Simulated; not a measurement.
# C₂H₅FGa₂: single points with varied inputs

Aim: run C₂H₅FGa₂ under a spread of inputs, and see what each costs and gives.

The runs use an electronic-structure code, Gaussian basis; the settings change from run to run.

### Step 1. The geometry

The geometry comes from an earlier relaxation with PBE0-D4 in a triple-zeta def2 set; it is a stationary point, not always the lowest conformer.

10 atoms, charge 0, spin multiplicity 1.

Atoms are counted from 1 here; the program's logs count them from 0.

Bond lengths: C1–C2 1.343 Å, C1–H6 1.092 Å, C1–H7 1.091 Å, C2–Ga3 1.958 Å, C2–Ga4 1.944 Å, Ga3–H8 1.570 Å, Ga3–H9 1.572 Å, Ga4–F5 1.770 Å, Ga4–H10 1.556 Å. Angles: C2–C1–H6 122.2°, C2–C1–H7 122.8°, H6–C1–H7 115.1°, C1–C2–Ga3 117.6°, C1–C2–Ga4 115.9°, Ga3–C2–Ga4 126.5°, C2–Ga3–H8 121.2°, C2–Ga3–H9 116.9°, H8–Ga3–H9 122.0°, C2–Ga4–F5 112.1°, C2–Ga4–H10 134.3°, F5–Ga4–H10 113.6°.

### Step 2. PBE-QIDH/aug-cc-pVDZ

The input, in.yaml:

```yaml
crystal:
  periodic: [false, false, false]
  atoms:
    - {symbol: C, position_ang: [-0.811922, 0.185486, 1.180832]}
    - {symbol: C, position_ang: [-0.044054, -0.024994, 0.098807]}
    - {symbol: Ga, position_ang: [0.981579, -1.690753, 0.024307]}
    - {symbol: Ga, position_ang: [-0.070436, 1.377953, -1.246068]}
    - {symbol: F, position_ang: [-1.133265, 2.717946, -0.788647]}
    - {symbol: H, position_ang: [-0.873868, -0.535445, 1.998575]}
    - {symbol: H, position_ang: [-1.417651, 1.083139, 1.309527]}
    - {symbol: H, position_ang: [1.905824, -2.021407, -1.200673]}
    - {symbol: H, position_ang: [0.833528, -2.671064, 1.244424]}
    - {symbol: H, position_ang: [0.630286, 1.579149, -2.621083]}
basis:
  gaussian: {orbitals: aug-cc-pVDZ}
hamiltonian: {xc: {name: PBE-QIDH}}
output: {forces: true}
```

Started as:

```sh
> dft run in.yaml --threads 2 --pin off --events-out ev --progress --plain --max-ram 32768MiB --backend cpu
```

Output, shortened:

```text
Functional definition: PBE-QIDH
  name "PBE-QIDH"
  cite "Brémond, Sancho-García, Pérez-Jiménez & Adamo, J. Chem. Phys. 141, 031101 (2014) doi:10.1063/1.4890314"
  cite "Perdew, Burke & Ernzerhof, Phys. Rev. Lett. 77, 3865 (1996) doi:10.1103/PhysRevLett.77.3865"
[...]
1923 factors; integrals over basis functions are off by at most 6.0e-4 eV
[...]
mean field -109578.57188681 eV, -4026.9382418167 hartree, gradient 6.5e-6 eV, S^2 0.000000; 0 other end points of the search recorded, 0 dependent functions left out
21 core orbitals not correlated: weight in the atoms' cores, before any rotation towards them, 1.000 or more for the frozen orbitals, at most 0.000 for the correlated occupied ones
reference -109578.57191048 eV, -4026.9382426862 hartree; 23, 23 occupied and 142, 142 virtual orbitals, 1923 factors
second order -20.87320395 eV of doubles, -0.00000000 eV of singles
[...]
Total energy: -109585.52964513 eV, -4027.1939347185 hartree
Atom 0 at    -0.811922     0.185486     1.180832 Å, force    -0.333909     0.093312     0.465798 eV/Å
Atom 1 at    -0.044054    -0.024994     0.098807 Å, force     0.431627    -0.099619    -0.627851 eV/Å
Atom 2 at     0.981579    -1.690753     0.024307 Å, force     0.043008    -0.106304     0.036971 eV/Å
Atom 3 at    -0.070436     1.377953    -1.246068 Å, force     0.058285    -0.017736    -0.079135 eV/Å
Atom 4 at    -1.133265     2.717946    -0.788647 Å, force    -0.049345     0.056274     0.027016 eV/Å
Atom 5 at    -0.873868    -0.535445     1.998575 Å, force    -0.006145    -0.085760     0.096087 eV/Å
Atom 6 at    -1.417651     1.083139     1.309527 Å, force    -0.070824     0.105684     0.015675 eV/Å
Atom 7 at     1.905824    -2.021407    -1.200673 Å, force    -0.052128     0.017760     0.068706 eV/Å
Atom 8 at     0.833528    -2.671064     1.244424 Å, force     0.010440     0.060017    -0.078189 eV/Å
Atom 9 at     0.630286     1.579149    -2.621083 Å, force    -0.031008    -0.023628     0.074922 eV/Å
Dipole moment:     0.185499    -0.383347     0.067709 e Å
```

It took 28 s on 2 threads of AMD EPYC 7R13, shared host; peak memory 0.79 GiB.

Largest force 0.768 eV/Å, dipole 2.07 D.

### Step 3. wPBEh/def2-SVPD

This run has atoms shaken by 0.08 Å, finite nuclei, the search for lower states set to off.

The input, in.yaml:

```yaml
crystal:
  periodic: [false, false, false]
  atoms:
    - {symbol: C, position_ang: [-0.951737, 0.300515, 1.094069]}
    - {symbol: C, position_ang: [-0.184274, -0.102136, 0.224598]}
    - {symbol: Ga, position_ang: [1.036253, -1.673550, -0.083284]}
    - {symbol: Ga, position_ang: [-0.097825, 1.253950, -1.211195]}
    - {symbol: F, position_ang: [-1.079957, 2.782984, -0.853452]}
    - {symbol: H, position_ang: [-0.867222, -0.458113, 1.898111]}
    - {symbol: H, position_ang: [-1.376408, 1.090788, 1.403461]}
    - {symbol: H, position_ang: [1.916524, -2.030462, -1.185671]}
    - {symbol: H, position_ang: [0.934095, -2.706975, 1.284707]}
    - {symbol: H, position_ang: [0.533149, 1.541105, -2.515268]}
basis:
  gaussian: {orbitals: def2-SVPD, nuclear_model: gaussian}
hamiltonian: {xc: {name: wPBEh}}
scf: {lower_state_search: off}
```

The command is unchanged.

Output, shortened:

```text
Functional definition: wPBEh
  name "wPBEh"
  cite "Heyd, Scuseria & Ernzerhof, J. Chem. Phys. 118, 8207 (2003) doi:10.1063/1.1564060"
  cite "Krukau, Vydrov, Izmaylov & Scuseria, J. Chem. Phys. 125, 224106 (2006) doi:10.1063/1.2404663"
  cite "Heyd & Scuseria, J. Chem. Phys. 120, 7274 (2004) doi:10.1063/1.1668634"
  cite "Ernzerhof & Perdew, J. Chem. Phys. 109, 3313 (1998) doi:10.1063/1.476928"
  cite "Perdew, Burke & Ernzerhof, Phys. Rev. Lett. 77, 3865 (1996) doi:10.1103/PhysRevLett.77.3865"
  parent pbe
[...]
1743 factors; their error is unknown
179 factors; integrals over basis functions are off by at most 6.2e-7 eV
[...]
mean field -109590.16191688 eV, -4027.3641675655 hartree, gradient 2.2e-6 eV, S^2 0.000000; 0 other end points of the search recorded, 0 dependent functions left out
reference -109590.16197515 eV, -4027.3641697070 hartree; 44, 44 occupied and 135, 135 virtual orbitals, 1743 factors
Total energy: -109590.16197515 eV, -4027.3641697070 hartree
Checks for a lower state left out: stability, starts, cluster_reference, orbital_swaps, neighbouring_geometries, increment
```

Wall time 3.7 s (2 threads of AMD EPYC 7R13, shared host).

### Step 4. BHLYP/STO-3G

Set apart from the defaults: the search for lower states set to off.

The input, in.yaml:

```yaml
crystal:
  periodic: [false, false, false]
  atoms:
    - {symbol: C, position_ang: [-0.811922, 0.185486, 1.180832]}
    - {symbol: C, position_ang: [-0.044054, -0.024994, 0.098807]}
    - {symbol: Ga, position_ang: [0.981579, -1.690753, 0.024307]}
    - {symbol: Ga, position_ang: [-0.070436, 1.377953, -1.246068]}
    - {symbol: F, position_ang: [-1.133265, 2.717946, -0.788647]}
    - {symbol: H, position_ang: [-0.873868, -0.535445, 1.998575]}
    - {symbol: H, position_ang: [-1.417651, 1.083139, 1.309527]}
    - {symbol: H, position_ang: [1.905824, -2.021407, -1.200673]}
    - {symbol: H, position_ang: [0.833528, -2.671064, 1.244424]}
    - {symbol: H, position_ang: [0.630286, 1.579149, -2.621083]}
basis:
  gaussian: {orbitals: STO-3G}
hamiltonian: {xc: {name: BHLYP}}
scf: {lower_state_search: off}
```

The command is unchanged.

Output, shortened:

```text
Functional definition: BHLYP
  name "BHLYP"
  cite "Becke, J. Chem. Phys. 98, 1372 (1993) doi:10.1063/1.464304"
  cite "Becke, Phys. Rev. A 38, 3098 (1988) doi:10.1103/PhysRevA.38.3098"
  cite "Lee, Yang & Parr, Phys. Rev. B 37, 785 (1988) doi:10.1103/PhysRevB.37.785"
[...]
644 factors; integrals over basis functions are off by at most 7.6e-5 eV
[...]
mean field -108329.47529508 eV, -3981.0347887384 hartree, gradient 4.0e-6 eV, S^2 0.000000; 0 other end points of the search recorded, 0 dependent functions left out
reference -108329.47544728 eV, -3981.0347943318 hartree; 44, 44 occupied and 12, 12 virtual orbitals, 644 factors
Total energy: -108329.47544728 eV, -3981.0347943318 hartree
Checks for a lower state left out: stability, starts, cluster_reference, orbital_swaps, neighbouring_geometries, increment
```

Wall time 2.3 s (2 threads of AMD EPYC 7R13, shared host).

### Step 5. SVWN5/aug-cc-pVDZ

in.yaml: that of step 4 with these lines changed.

```diff
@@ -14,4 +14,4 @@
 basis:
-  gaussian: {orbitals: STO-3G}
-hamiltonian: {xc: {name: BHLYP}}
-scf: {lower_state_search: off}
+  gaussian: {orbitals: aug-cc-pVDZ}
+hamiltonian: {xc: {name: SVWN5}}
+output: {forces: true}
```

The command is unchanged.

Output, shortened:

```text
Functional definition: SVWN5
  name "SVWN5"
  cite "Dirac, Proc. Camb. Phil. Soc. 26, 376 (1930) doi:10.1017/S0305004100016108"
  cite "Slater, Phys. Rev. 81, 385 (1951) doi:10.1103/PhysRev.81.385"
  cite "Vosko, Wilk & Nusair, Can. J. Phys. 58, 1200 (1980) doi:10.1139/p80-159"
[...]
1840 factors; their error is unknown
[...]
mean field -109425.05272642 eV, -4021.2965167312 hartree, gradient 3.3e-5 eV, S^2 0.000000; 0 other end points of the search recorded, 0 dependent functions left out
[...]
reference -109425.05282170 eV, -4021.2965202327 hartree; 44, 44 occupied and 142, 142 virtual orbitals, 1840 factors
Total energy: -109425.05282170 eV, -4021.2965202327 hartree
Atom 0 at    -0.811922     0.185486     1.180832 Å, force    -0.007801     0.000950     0.009829 eV/Å
Atom 1 at    -0.044054    -0.024994     0.098807 Å, force     0.387068    -0.105288    -0.547399 eV/Å
Atom 2 at     0.981579    -1.690753     0.024307 Å, force    -0.066457     0.175323    -0.058367 eV/Å
Atom 3 at    -0.070436     1.377953    -1.246068 Å, force     0.178239    -0.333894     0.032264 eV/Å
Atom 4 at    -1.133265     2.717946    -0.788647 Å, force    -0.095406     0.068091     0.092710 eV/Å
Atom 5 at    -0.873868    -0.535445     1.998575 Å, force    -0.006599    -0.424704     0.432280 eV/Å
Atom 6 at    -1.417651     1.083139     1.309527 Å, force    -0.330512     0.531060     0.030570 eV/Å
Atom 7 at     1.905824    -2.021407    -1.200673 Å, force    -0.006042     0.004826     0.004240 eV/Å
Atom 8 at     0.833528    -2.671064     1.244424 Å, force    -0.035026     0.043175     0.015050 eV/Å
Atom 9 at     0.630286     1.579149    -2.621083 Å, force    -0.017463     0.040460    -0.011176 eV/Å
Dipole moment:     0.163976    -0.365672     0.086490 e Å
```

It took 3.2 s on 2 threads of AMD EPYC 7R13, shared host.

Largest force 0.679 eV/Å, dipole 1.97 D.

### Step 6. BHLYP/cc-pVTZ

This run has density fitting with def2-universal-jkfit, D3(BJ) with three-body dispersion.

in.yaml: that of step 5 with these lines changed.

```diff
@@ -14,4 +14,3 @@
 basis:
-  gaussian: {orbitals: aug-cc-pVDZ}
-hamiltonian: {xc: {name: SVWN5}}
-output: {forces: true}
+  gaussian: {orbitals: cc-pVTZ, fitting: {mean_field: def2-universal-jkfit}}
+hamiltonian: {xc: {name: BHLYP}, dispersion: d3bjatm}
```

Same command.

Output:

```text
Functional definition: BHLYP
  name "BHLYP"
  cite "Becke, J. Chem. Phys. 98, 1372 (1993) doi:10.1063/1.464304"
  cite "Becke, Phys. Rev. A 38, 3098 (1988) doi:10.1103/PhysRevA.38.3098"
  cite "Lee, Yang & Parr, Phys. Rev. B 37, 785 (1988) doi:10.1103/PhysRevB.37.785"
  parameter a = 0.5
  exchange = (1 - a)*b88_x + a*exact_x
  correlation = lyp_c
849 factors; integrals over basis functions are off by at most 1.1e0 eV
mean field evaluation 1: about -109621.7165 eV, gradient 5.8e1 eV
mean field evaluation 2: about -109618.7950 eV, gradient 7.1e1 eV
mean field evaluation 4: about -109628.2800 eV, gradient 3.2e0 eV
mean field evaluation 8: about -109628.2965 eV, gradient 4.7e-2 eV
mean field -109628.29647410 eV, -4028.7655866948 hartree, gradient 4.9e-5 eV, S^2 0.000000; 0 other end points of the search recorded, 0 dependent functions left out
reference -109628.29668364 eV, -4028.7655943953 hartree; 44, 44 occupied and 202, 202 virtual orbitals, 849 factors
Total energy: -109628.63242113 eV, -4028.7779325206 hartree
```

Run time: 6 s. Hardware: 2 threads of AMD EPYC 7R13, shared host.

(Continued in part 2 of 2.)
